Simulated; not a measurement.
# BeTe: which structure is lowest

Aim: relax 2 candidate structures of BeTe by the same steps and rank them by energy.

Method: DFT PBE, scalar-relativistic, plane waves, PAW.

## Step 1: The starting structure

Symmetry: F-43m, No. 216, cubic system. The conventional cell has a = 5.663 Å, b = 5.663 Å, c = 5.663 Å, α = 90.00°, β = 90.00°, γ = 90.00°. Be (site symmetry -43m) is surrounded by 4 Te at 2.45 Å. Te (site symmetry -43m) is surrounded by 4 Be at 2.45 Å.

Coordinates:

```xyz
2
Lattice="0.0000 2.8315 2.8315 2.8315 0.0000 2.8315 2.8315 2.8315 0.0000" Properties=species:S:1:pos:R:3 pbc="T T T"
Be    0.0000    0.0000    0.0000
Te    4.2472    4.2472    4.2472
```

This is candidate A: structure listed in a database for this formula (F-43m, No. 216).

## Step 2: Probe: one point at the start (candidate A)

The input, input.yaml:

```yaml
crystal:
  lattice:
    - [0.0, 2.8314587876, 2.8314587876]
    - [2.8314587876, 0.0, 2.8314587876]
    - [2.8314587876, 2.8314587876, 0.0]
  atoms:
    - { symbol: Be, position: [0.0, 0.0, 0.0] }
    - { symbol: Te, position: [0.75, 0.75, 0.75] }
basis:
  ecutwfc: 420
kpoints:
  mp_grid: { grid: [6, 6, 6] }
hamiltonian:
  xc: pbe
scf:
  occupations: { method: gaussian, width: 0.1 }
  lower_state_search: "off"
output:
  forces: true
  stress: true
  eigenvalues: true
```

Started as:

```console
dft run input.yaml --threads 1 --pin off --max-ram 2560MiB --backend cpu --events-out ev --progress --plain --runs-dir out
```

Log:

```text
Warning: RAYON_NUM_THREADS=1 ignored (pool sized by the plan → 1); use --threads N
Engine: dft, aarch64-unknown-linux-gnu
Pseudopotentials: kind: paw
Pseudopotential: Be, paw, valence charge 2, recommended cutoff 420 eV (normal), Be.paw
Pseudopotential: Te, paw, valence charge 16, recommended cutoff 420 eV (normal), Te.paw
Functional definition: PBE
  parameter kappa = 0.804
  parameter beta = 0.06672455060314922
  exchange = pbe_x(kappa = kappa, mu = beta*pi^2/3)
  correlation = pbe_c(beta = beta)
Crystal: 2 atoms, lattice volume = 45.401 Å³
Basis set: ecut = 420 eV, 893 PW (Γ), exchange–correlation on 54×54×54 points (8 copies of the dense FFT grid, shifted against one another)
Bands: 13, of which v1, the nominal top of the filled ones, is band 9 counted from 1 (8 counted from 0)
Symmetry: 24 space group operations
Space group: F-43m (ITA 216), of the structure as read, at distance tolerance 3.6e-5 Å
k-points: 16 of 216 (time reversal used)
Non-local potential: Be, projectors of the file, l = 0: 2, l = 1: 2, l = 2: 1
Non-local potential: Te, projectors of the file, l = 0: 2, l = 1: 2, l = 2: 2, l = 3: 2
PAW form: soft (Blöchl's): semilocal exchange-correlation on the pseudo side does not see the compensation charge
PAW one-centre angular grid: Be, 110 points (default); XC on 64 Gauss nodes
PAW one-centre angular grid: Te, 590 points (default); XC on 64 Gauss nodes
Initial density: superposition of atomic densities (neutral atoms: chi_scale 0, normalization atom), corrected by the library's trained network
Initial wavefunctions: pseudopotential atomic-orbital guess
Functional: x = pbe(κ = 0.804, μ = 0.2195149727645171), c = pbe(β = 0.06672455060314922)
SCF iter   1: F=—  HF=-7073.439369 eV  |F-HF|=—  |Δ(HF+E_count)|=         —  Δρ=6.39e-4  dr2=2.97e-4  ethr=1.77e-3  ⟨swp⟩=6.4  Hψ=1297  notcnv=0
preconditioner: auto → none  [insulator: Δε(μ)=2.029 eV  Ē_g=10.215 eV  σ=0.100 eV  W_gap=1.00  n_scr=14 (ndim 8)  ℏωp=15.6 eV  f_vac=0.010  D(μ)=0.00/eV (n_scr^D=0)  ε∞_Penn≈3.3]
SCF iter   2: F=—  HF=-7073.439196 eV  |F-HF|=—  |Δ(HF+E_count)|=   1.73e-4  Δρ=4.44e-4  dr2=1.49e-4  ethr=1.65e-6  ⟨swp⟩=2.2  Hψ=486  notcnv=0
SCF iter   3: F=—  HF=-7073.439153 eV  |F-HF|=—  |Δ(HF+E_count)|=   4.28e-5  Δρ=2.20e-4  dr2=2.29e-5  ethr=8.27e-7  ⟨swp⟩=2.3  Hψ=266  notcnv=0
SCF iter   4: F=—  HF=-7073.439202 eV  |F-HF|=—  |Δ(HF+E_count)|=   4.91e-5  Δρ=1.49e-4  dr2=2.03e-5  ethr=1.27e-7  ⟨swp⟩=2.0  Hψ=352  notcnv=0
SCF iter   5: F=—  HF=-7073.439197 eV  |F-HF|=—  |Δ(HF+E_count)|=   4.99e-6  Δρ=9.10e-5  dr2=7.57e-6  ethr=1.13e-7  ⟨swp⟩=1.0  Hψ=208  notcnv=0
SCF iter   6: F=—  HF=-7073.439194 eV  |F-HF|=—  |Δ(HF+E_count)|=   2.63e-6  Δρ=3.34e-5  dr2=1.03e-6  ethr=4.20e-8  ⟨swp⟩=2.0  Hψ=268  notcnv=0
SCF iter   7: F=-7073.439194 eV  HF=-7073.439194 eV  |F-HF|=7.81e-8  |Δ(HF+E_count)|=   3.64e-7  Δρ=9.96e-6  dr2=8.99e-8  ethr=5.56e-10  ⟨swp⟩=4.0  Hψ=963  notcnv=0
SCF 1 converged in 7 iterations: F = -7073.439194 eV  dr2 = 8.99e-8
SCF converged after 7 iterations
Free energy (F): -7073.439194 eV
Harris-Foulkes:  -7073.439194 eV  (|F-HF|=7.81e-8)
Internal energy: -7073.439194 eV  (E = F + TS)
E sigma→0 (E₀):  -7073.439194 eV
Fermi energy:    8.206059 eV
--- Per-component energies (eV) ---
  E_band       = -271.063805
  E_kinetic    = 199.449214
  E_local      = -1383.303420  (includes V_loc(G=0)·N_el)
  E_nonlocal   = -305.160032
  E_hartree    = 862.377623
  E_xc         = -143.200890
  E_vxc        = -123.918675  (∫ρ·V_xc dr)
  E_paw        = -4722.760287  (= ΣΔE_a)
  E_vpaw       = -382.874355  (= ΣTr[D̂ρ^β])
  E_aug_tail   = -0.000187  (compensation charges beyond the density's cutoff)
  E_ewald      = -1580.841214
  E_smearing   = -0.000000  (= −TS)
  E_closure    = -0.000000  (closes the sum)
  Σ components = -7073.439194   (vs F -7073.439194, Δ=0.00e0)
--- Forces (eV/Å), atoms counted from 1 ---
  atom   1  Be    -0.00000000     0.00000000    -0.00000000
  atom   2  Te    -0.00000000     0.00000000    -0.00000000
  max |Σ_I F_I| component: 3.13e-16 eV/Å
--- Stress (GPa, compression-positive) ---
        0.067467       0.000000      -0.000000
        0.000000       0.067467       0.000000
       -0.000000       0.000000       0.067467
  P = ⅓ Tr σ = 0.0675 GPa (0.675 kbar)
--- Band table (eV; the first three rows and the last of 16) ---
  k-point 0: bands = ["-29.0013", "-29.0013", "-29.0013", "-28.9895", "-28.9895", "-4.9972", "7.1929", "7.1929", "7.1929", "10.8329", "10.8329", "10.8329", "10.8982"]
  k-point 1: bands = ["-29.0009", "-29.0006", "-29.0006", "-28.9894", "-28.9894", "-4.7452", "5.2362", "6.8262", "6.8262", "10.6385", "11.3643", "11.3643", "12.8862"]
  k-point 2: bands = ["-29.0000", "-28.9993", "-28.9993", "-28.9889", "-28.9889", "-4.1180", "2.8238", "6.2985", "6.2985", "10.3489", "11.8302", "11.8302", "14.9425"]
  k-point 15: bands = ["-29.0009", "-28.9971", "-28.9953", "-28.9905", "-28.9877", "-3.1986", "2.4980", "3.8921", "4.1900", "10.9290", "11.4864", "14.4945", "14.7837"]
```

Wall time 0.97 s (1 thread of Arm Neoverse V2, shared host); peak memory 0.28 GiB.

The probe gives pressure 0.1 GPa, largest force 0.00 eV/Å, gap on this mesh 2.03 eV. By this gap the next run takes a mesh of 8×8×8 and a smearing of 0.02 eV.

## Step 3: Relaxing cell and atoms (candidate A)

Edit input.yaml of step 2 so:

```diff
@@ -11,3 +11,3 @@
 kpoints:
-  mp_grid: { grid: [6, 6, 6] }
+  mp_grid: { grid: [8, 8, 8] }
 hamiltonian:
@@ -15,4 +15,3 @@
 scf:
-  occupations: { method: gaussian, width: 0.1 }
-  lower_state_search: "off"
+  occupations: { method: gaussian, width: 0.02 }
 output:
@@ -21 +20,10 @@
   eigenvalues: true
+  write_density: true
+  write_potential: true
+  elf: true
+  volumetric_format: npy
+relax:
+  adjacent_minimum: "off"
+  f_tol: 0.01
+  max_steps: 80
+  cell: { stress_tol: 0.05 }
```

Started as:

```console
dft run input.yaml --threads 1 --pin off --max-ram 2560MiB --backend cpu --events-out ev --progress --plain --runs-dir out
```

Log, cut to the lines that bear on the results:

```text
Warning: RAYON_NUM_THREADS=1 ignored (pool sized by the plan → 1); use --threads N
[...]
Pseudopotentials: kind: paw
Pseudopotential: Be, paw, valence charge 2, recommended cutoff 420 eV (normal), Be.paw
Pseudopotential: Te, paw, valence charge 16, recommended cutoff 420 eV (normal), Te.paw
Functional definition: PBE
[...]
Crystal: 2 atoms, lattice volume = 45.401 Å³
Basis set: ecut = 420 eV, 893 PW (Γ), exchange–correlation on 54×54×54 points (8 copies of the dense FFT grid, shifted against one another)
Bands: 13, of which v1, the nominal top of the filled ones, is band 9 counted from 1 (8 counted from 0)
Symmetry: 24 space group operations
Space group: F-43m (ITA 216), of the structure as read, at distance tolerance 3.6e-5 Å
k-points: 29 of 512 (time reversal used)
[...]
  atom   1  Be    -0.00000000     0.00000000    -0.00000000
  atom   2  Te    -0.00000000     0.00000000     0.00000000
[...]
--- Stress (GPa, compression-positive) ---
        0.029859      -0.000000      -0.000000
       -0.000000       0.029859       0.000000
       -0.000000       0.000000       0.029859
  P = ⅓ Tr σ = 0.0299 GPa (0.299 kbar)
--- Band table (eV; the first three rows and the last of 29) ---
  k-point 0: bands = ["-29.0062", "-29.0062", "-29.0062", "-28.9943", "-28.9943", "-4.9996", "7.1907", "7.1907", "7.1907", "10.8319", "10.8319", "10.8319", "10.8961"]
[...]
--- Relaxed structure (1 steps of the walk, 1 accepted, 1 SCFs on fresh bases) ---
  F+E_penalty+E_count = -7073.44477847 eV   max|allowed force component| = 1.376e-16 eV/Å   (the final SCF, on the basis selected at the relaxed cell)
  cell:  # Å, volume = 45.4005 Å³
    - [0.0, 2.8314587876, 2.8314587876]
    - [2.8314587876, 0.0, 2.8314587876]
    - [2.8314587876, 2.8314587876, 0.0]
  atoms:
    - { symbol: Be, position: [0.0, 0.0, 0.0] }
    - { symbol: Te, position: [0.7500000000000001, 0.7500000000000001, 0.7500000000000001] }
```

Wall time 3.7 s (1 thread of Arm Neoverse V2, shared host); peak memory 0.31 GiB.

The steps of the relaxation:

| step | energy from step 1 (eV/cell) | largest force component (eV/Å) | pressure (GPa) | volume (Å³) |
| --- | --- | --- | --- | --- |
| 1 | 0.0000 | 0.0000 | 0.03 | 45.40 |
| 2 | 0.0000 | 0.0000 | 0.03 | 45.40 |

Step 1 is the start. Step 2 repeats the geometry before it on a plane-wave basis chosen anew for that cell, so its energy need not be comparable with the rows above.

Lengths and angles in the start's conventional setting:

|  | before | after | change |
| --- | --- | --- | --- |
| a (Å) | 5.663 | 5.663 | 0.0 % |
| b (Å) | 5.663 | 5.663 | 0.0 % |
| c (Å) | 5.663 | 5.663 | 0.0 % |
| volume (Å³/atom) | 22.70 | 22.70 | 0.0 % |
| shortest distance (Å) | 2.452 | 2.452 | 0.0 % |
| space group (0.01 Å) | F-43m | F-43m | same |

Forces and stress were held to the start's 24 operations: a distortion of lower symmetry was not tested.

The maps below are laid out on this run's own conventional cell (a, b, c = 5.663, 5.663, 5.663 Å).

Density in a lattice plane of the grid's cell (edges 5.66 and 5.66 Å, at 0.000 of the third edge), which holds Be.

Values in e/Å³, 12 rows by 12 columns:
```
0.17 0.21 0.19 0.13 0.07 0.04 0.03 0.04 0.07 0.13 0.19 0.21
0.17 0.19 0.19 0.17 0.12 0.07 0.06 0.07 0.12 0.17 0.19 0.19
0.10 0.13 0.17 0.19 0.17 0.13 0.11 0.13 0.17 0.19 0.17 0.13
0.06 0.07 0.12 0.17 0.19 0.19 0.17 0.19 0.19 0.17 0.12 0.07
0.03 0.04 0.07 0.13 0.19 0.21 0.17 0.21 0.19 0.13 0.07 0.04
0.02 0.03 0.06 0.10 0.17 0.17 0.04 0.17 0.17 0.11 0.06 0.03
0.03 0.04 0.07 0.13 0.19 0.21 0.17 0.21 0.19 0.13 0.07 0.04
0.06 0.07 0.12 0.17 0.19 0.19 0.17 0.19 0.19 0.17 0.12 0.07
0.11 0.13 0.17 0.19 0.17 0.13 0.10 0.13 0.17 0.19 0.17 0.13
0.17 0.19 0.19 0.17 0.12 0.07 0.06 0.07 0.12 0.17 0.19 0.19
0.17 0.21 0.19 0.13 0.07 0.04 0.03 0.04 0.07 0.13 0.19 0.21
0.04 0.17 0.17 0.11 0.06 0.03 0.02 0.03 0.06 0.10 0.17 0.17
```
Columns run along the first of these edges and rows up along the second, over one cell in 12 and 12 even steps from the bottom left corner. Atoms in the plane (fractional): Be at (0.00, 0.00), Be at (0.50, 0.50).

ELF in the same plane.

Values, 12 rows by 12 columns:
```
0.07 0.34 0.57 0.40 0.20 0.07 0.03 0.07 0.20 0.40 0.57 0.34
0.38 0.57 0.68 0.59 0.44 0.20 0.08 0.20 0.44 0.59 0.68 0.57
0.24 0.40 0.59 0.61 0.59 0.40 0.24 0.40 0.59 0.61 0.59 0.40
0.08 0.20 0.44 0.59 0.68 0.57 0.38 0.57 0.68 0.59 0.44 0.20
0.03 0.07 0.20 0.40 0.57 0.34 0.07 0.34 0.57 0.40 0.20 0.07
0.01 0.03 0.08 0.24 0.38 0.07 0.00 0.07 0.38 0.24 0.08 0.03
0.03 0.07 0.20 0.40 0.57 0.34 0.07 0.34 0.57 0.40 0.20 0.07
0.08 0.20 0.44 0.59 0.68 0.57 0.38 0.57 0.68 0.59 0.44 0.20
0.24 0.40 0.59 0.61 0.59 0.40 0.24 0.40 0.59 0.61 0.59 0.40
0.38 0.57 0.68 0.59 0.44 0.20 0.08 0.20 0.44 0.59 0.68 0.57
0.07 0.34 0.57 0.40 0.20 0.07 0.03 0.07 0.20 0.40 0.57 0.34
0.00 0.07 0.38 0.24 0.08 0.03 0.01 0.03 0.08 0.24 0.38 0.07
```
Columns run along the first of these edges and rows up along the second, over one cell in 12 and 12 even steps from the bottom left corner. Atoms in the plane (fractional): Be at (0.00, 0.00), Be at (0.50, 0.50).

Both are smooth fields of the valence electrons: close to the nuclei they are not physical.

The highest ELF values outside the cores: 0.89 on the Be–Te line, 1.0 Å from Be.

## Step 4: Variant: ecutwfc 44.1 Ry, xc rpbe

The input, input.yaml:

```yaml
crystal:
  lattice:
    - [0.0, 2.8314587876, 2.8314587876]
    - [2.8314587876, 0.0, 2.8314587876]
    - [2.8314587876, 2.8314587876, 0.0]
  atoms:
    - { symbol: Be, position: [0.0, 0.0, 0.0] }
    - { symbol: Te, position: [0.75, 0.75, 0.75] }
basis:
  ecutwfc: "44.1 Ry"
kpoints:
  mp_grid: { grid: [8, 8, 8] }
hamiltonian:
  xc: rpbe
scf:
  occupations: { method: gaussian, width: 0.02 }
output:
  forces: true
  eigenvalues: true
  stress: true
```

Started as:

```console
dft run input.yaml --threads 1 --pin off --max-ram 2560MiB --backend cpu --events-out ev --progress --plain --runs-dir out
```

Log, cut to the lines that bear on the results:

```text
Warning: RAYON_NUM_THREADS=1 ignored (pool sized by the plan → 1); use --threads N
[...]
Pseudopotentials: kind: paw
Pseudopotential: Be, paw, valence charge 2, recommended cutoff 420 eV (normal), Be.paw
Pseudopotential: Te, paw, valence charge 16, recommended cutoff 420 eV (normal), Te.paw
Functional definition: RPBE
[...]
Crystal: 2 atoms, lattice volume = 45.401 Å³
Basis set: ecut = 600.0110667240353 eV, 1459 PW (Γ), exchange–correlation on 64×64×64 points (8 copies of the dense FFT grid, shifted against one another)
Bands: 13, of which v1, the nominal top of the filled ones, is band 9 counted from 1 (8 counted from 0)
Symmetry: 24 space group operations
Space group: F-43m (ITA 216), of the structure as read, at distance tolerance 3.6e-5 Å
k-points: 29 of 512 (time reversal used)
[...]
SCF iter   1: F=—  HF=-7083.241812 eV  |F-HF|=—  |Δ(HF+E_count)|=         —  Δρ=1.55e-3  dr2=9.90e-4  ethr=1.77e-3  ⟨swp⟩=6.9  Hψ=2502  notcnv=0
[...]
SCF iter   6: F=-7083.241925 eV  HF=-7083.241925 eV  |F-HF|=1.63e-9  |Δ(HF+E_count)|=   3.70e-9  Δρ=1.89e-6  dr2=1.96e-9  ethr=5.56e-10  ⟨swp⟩=6.6  Hψ=1859  notcnv=0
[...]
SCF converged after 6 iterations
Free energy (F): -7083.241925 eV
[...]
E sigma→0 (E₀):  -7083.241925 eV
Fermi energy:    8.343485 eV
[...]
--- Forces (eV/Å), atoms counted from 1 ---
  atom   1  Be    -0.00000000     0.00000000    -0.00000000
  atom   2  Te    -0.00000000     0.00000000    -0.00000000
[...]
--- Stress (GPa, compression-positive) ---
        1.576477       0.000000       0.000000
       -0.000000       1.576477       0.000000
       -0.000000       0.000000       1.576477
  P = ⅓ Tr σ = 1.5765 GPa (15.765 kbar)
--- Band table (eV; the first three rows and the last of 29) ---
  k-point 0: bands = ["-28.9361", "-28.9361", "-28.9361", "-28.9246", "-28.9246", "-4.8854", "7.2817", "7.2817", "7.2817", "10.9490", "10.9490", "10.9490", "11.0832"]
[...]
```

It took 2.5 s on 1 thread of Arm Neoverse V2, shared host; peak memory 0.33 GiB.

| run | ending | energy change | pressure (GPa) | gap (eV) | force (eV/Å) | cycles | time |
| --- | --- | --- | --- | --- | --- | --- | --- |
| step 3 | converged | - | 0.0 | 2.03 | 0.00 | - | 3.7 s |
| variant | converged | not comparable | 1.6 | 2.12 | 0.00 | 6 | 2.5 s |

Total energies don't compare across a change of functional; the pressure goes from 0.0 to 1.6 GPa and the gap on the mesh goes from 2.03 to 2.12 eV. The cutoff changed too.

## Step 5: Candidate B: structure listed in a database for this formula (P6_3mc, No. 186)

It takes space group P6_3mc (No. 186, hexagonal). The conventional cell has a = 3.997 Å, b = 3.997 Å, c = 6.587 Å, α = 90.00°, β = 90.00°, γ = 120.00°. Around Be (site symmetry 3m) lie 4 Te at 2.45 to 2.46 Å. Te (site symmetry 3m) is surrounded by 4 Be at 2.45 to 2.46 Å.

```cif
data_structure
_symmetry_space_group_name_H-M 'P 1'
_symmetry_Int_Tables_number 1
_cell_length_a 3.9966
_cell_length_b 3.9966
_cell_length_c 6.5868
_cell_angle_alpha 90.000
_cell_angle_beta 90.000
_cell_angle_gamma 120.000
_cell_volume 91.12
loop_
_atom_site_label
_atom_site_type_symbol
_atom_site_fract_x
_atom_site_fract_y
_atom_site_fract_z
_atom_site_occupancy
Be1 Be 0.66667 0.33333 0.50043 1
Be2 Be 0.33333 0.66667 0.00043 1
Te1 Te 0.66667 0.33333 0.87457 1
Te2 Te 0.33333 0.66667 0.37457 1
```

## Step 6: A first look at the start (candidate B)

The input, input.yaml:

```yaml
crystal:
  lattice:
    - [3.9966375506, 0.0, 0.0]
    - [-1.9983187753, 3.4611896486, 0.0]
    - [0.0, 0.0, 6.586771]
  atoms:
    - { symbol: Be, position: [0.66666667, 0.33333333, 0.500433] }
    - { symbol: Be, position: [0.33333333, 0.66666667, 0.000433] }
    - { symbol: Te, position: [0.66666667, 0.33333333, 0.874568] }
    - { symbol: Te, position: [0.33333333, 0.66666667, 0.374568] }
basis:
  ecutwfc: 420
kpoints:
  mp_grid: { grid: [6, 6, 4] }
hamiltonian:
  xc: pbe
scf:
  occupations: { method: gaussian, width: 0.1 }
  lower_state_search: "off"
output:
  forces: true
  stress: true
  eigenvalues: true
```

Started as:

```console
dft run input.yaml --threads 1 --pin off --max-ram 2560MiB --backend cpu --events-out ev --progress --plain --runs-dir out
```

Log:

```text
Warning: RAYON_NUM_THREADS=1 ignored (pool sized by the plan → 1); use --threads N
Engine: dft, aarch64-unknown-linux-gnu
Pseudopotentials: kind: paw
Pseudopotential: Be, paw, valence charge 2, recommended cutoff 420 eV (normal), Be.paw
Pseudopotential: Te, paw, valence charge 16, recommended cutoff 420 eV (normal), Te.paw
Functional definition: PBE
  parameter kappa = 0.804
  parameter beta = 0.06672455060314922
  exchange = pbe_x(kappa = kappa, mu = beta*pi^2/3)
  correlation = pbe_c(beta = beta)
Crystal: 4 atoms, lattice volume = 91.116 Å³
Basis set: ecut = 420 eV, 1763 PW (Γ), exchange–correlation on 54×54×90 points (8 copies of the dense FFT grid, shifted against one another)
Bands: 22, of which v1, the nominal top of the filled ones, is band 18 counted from 1 (17 counted from 0)
Symmetry: 12 space group operations
Space group: P63mc (ITA 186), of the structure as read, at distance tolerance 4.5e-5 Å
k-points: 21 of 144 (time reversal used)
Non-local potential: Be, projectors of the file, l = 0: 2, l = 1: 2, l = 2: 1
Non-local potential: Te, projectors of the file, l = 0: 2, l = 1: 2, l = 2: 2, l = 3: 2
PAW form: soft (Blöchl's): semilocal exchange-correlation on the pseudo side does not see the compensation charge
PAW one-centre angular grid: Be, 110 points (default); XC on 64 Gauss nodes
PAW one-centre angular grid: Te, 590 points (default); XC on 64 Gauss nodes
Initial density: superposition of atomic densities (neutral atoms: chi_scale 0, normalization atom), corrected by the library's trained network
Initial wavefunctions: pseudopotential atomic-orbital guess
Functional: x = pbe(κ = 0.804, μ = 0.2195149727645171), c = pbe(β = 0.06672455060314922)
SCF iter   1: F=—  HF=-14146.863090 eV  |F-HF|=—  |Δ(HF+E_count)|=         —  Δρ=6.29e-4  dr2=4.10e-4  ethr=1.77e-3  ⟨swp⟩=7.3  Hψ=2343  notcnv=0
preconditioner: auto → Resta (q_TF=auto, 2.337 Å⁻¹)  ε∞=4.1  [insulator: Δε(μ)=2.244 eV  Ē_g=8.838 eV  σ=0.100 eV  W_gap=1.00  n_scr=22 (ndim 8)  ℏωp=15.6 eV  f_vac=0.018  D(μ)=0.00/eV (n_scr^D=0)  ε∞_Penn≈4.1]
SCF iter   2: F=—  HF=-14146.862743 eV  |F-HF|=—  |Δ(HF+E_count)|=   3.47e-4  Δρ=4.03e-4  dr2=1.80e-4  ethr=1.14e-6  ⟨swp⟩=3.4  Hψ=1137  notcnv=0
SCF iter   3: F=—  HF=-14146.862812 eV  |F-HF|=—  |Δ(HF+E_count)|=   6.90e-5  Δρ=2.22e-4  dr2=5.50e-5  ethr=4.99e-7  ⟨swp⟩=2.9  Hψ=875  notcnv=0
SCF iter   4: F=—  HF=-14146.862862 eV  |F-HF|=—  |Δ(HF+E_count)|=   4.98e-5  Δρ=6.26e-5  dr2=5.92e-6  ethr=1.53e-7  ⟨swp⟩=2.0  Hψ=630  notcnv=0
SCF iter   5: F=—  HF=-14146.862865 eV  |F-HF|=—  |Δ(HF+E_count)|=   2.79e-6  Δρ=3.58e-5  dr2=1.74e-6  ethr=1.65e-8  ⟨swp⟩=2.0  Hψ=591  notcnv=0
SCF iter   6: F=-14146.862865 eV  HF=-14146.862865 eV  |F-HF|=2.45e-8  |Δ(HF+E_count)|=   5.18e-8  Δρ=7.30e-6  dr2=6.05e-8  ethr=2.78e-10  ⟨swp⟩=4.7  Hψ=2393  notcnv=0
SCF 1 converged in 6 iterations: F = -14146.862865 eV  dr2 = 6.05e-8
SCF converged after 6 iterations
Free energy (F): -14146.862865 eV
Harris-Foulkes:  -14146.862865 eV  (|F-HF|=2.45e-8)
Internal energy: -14146.862865 eV  (E = F + TS)
E sigma→0 (E₀):  -14146.862865 eV
Fermi energy:    8.358921 eV
--- Per-component energies (eV) ---
  E_band       = -543.489809
  E_kinetic    = 398.712736
  E_local      = -2774.934607  (includes V_loc(G=0)·N_el)
  E_nonlocal   = -610.357723
  E_hartree    = 1728.286022
  E_xc         = -286.326963
  E_vxc        = -247.740318  (∫ρ·V_xc dr)
  E_paw        = -9445.503934  (= ΣΔE_a)
  E_vpaw       = -765.731374  (= ΣTr[D̂ρ^β])
  E_aug_tail   = -0.000371  (compensation charges beyond the density's cutoff)
  E_ewald      = -3156.738024
  E_smearing   = -0.000000  (= −TS)
  E_closure    = -0.000000  (closes the sum)
  Σ components = -14146.862865   (vs F -14146.862865, Δ=0.00e0)
--- Forces (eV/Å), atoms counted from 1 ---
  atom   1  Be     0.00000000    -0.00000000     0.00960883
  atom   2  Be    -0.00000000     0.00000000     0.00960883
  atom   3  Te     0.00000000     0.00000000    -0.00960061
  atom   4  Te     0.00000000    -0.00000000    -0.00960061
  max |Σ_I F_I| component: 1.64e-5 eV/Å
--- Stress (GPa, compression-positive) ---
       -0.164820      -0.000000      -0.000000
        0.000000      -0.164820      -0.000000
       -0.000000      -0.000000      -0.131395
  P = ⅓ Tr σ = -0.1537 GPa (-1.537 kbar)
--- Band table (eV; the first three rows and the last of 21) ---
  k-point 0: bands = ["-29.0444", "-29.0426", "-29.0409", "-29.0409", "-29.0394", "-29.0394", "-29.0312", "-29.0312", "-29.0294", "-29.0294", "-5.0278", "-3.7534", "1.7310", "6.0333", "6.0333", "7.0760", "7.2374", "7.2374", "9.9538", "10.6478", "10.6478", "10.7033"]
  k-point 1: bands = ["-29.0442", "-29.0429", "-29.0407", "-29.0407", "-29.0396", "-29.0396", "-29.0309", "-29.0309", "-29.0296", "-29.0296", "-4.8865", "-4.0069", "2.3434", "5.8147", "6.1725", "6.1725", "7.0080", "7.0080", "10.0784", "10.8899", "10.8899", "10.8916"]
  k-point 2: bands = ["-29.0435", "-29.0435", "-29.0402", "-29.0402", "-29.0402", "-29.0402", "-29.0303", "-29.0303", "-29.0303", "-29.0303", "-4.4978", "-4.4978", "3.8754", "3.8754", "6.5487", "6.5487", "6.5487", "6.5487", "10.4301", "10.4301", "11.4737", "11.4737"]
  k-point 20: bands = ["-29.0419", "-29.0419", "-29.0388", "-29.0388", "-29.0382", "-29.0382", "-29.0295", "-29.0295", "-29.0294", "-29.0294", "-3.3523", "-3.3523", "2.3017", "2.3017", "3.4475", "3.4475", "5.5740", "5.5740", "10.5137", "10.5137", "12.1304", "12.1304"]
```

Run time: 3 s. Hardware: 1 thread of Arm Neoverse V2, shared host; peak memory 0.3 GiB.

Read-out: pressure -0.2 GPa, largest force 0.01 eV/Å, gap on this mesh 2.24 eV. The gap decides the next run's mesh: 12×12×4 points and a smearing of 0.02 eV.

(Continued in part 2 of 2.)
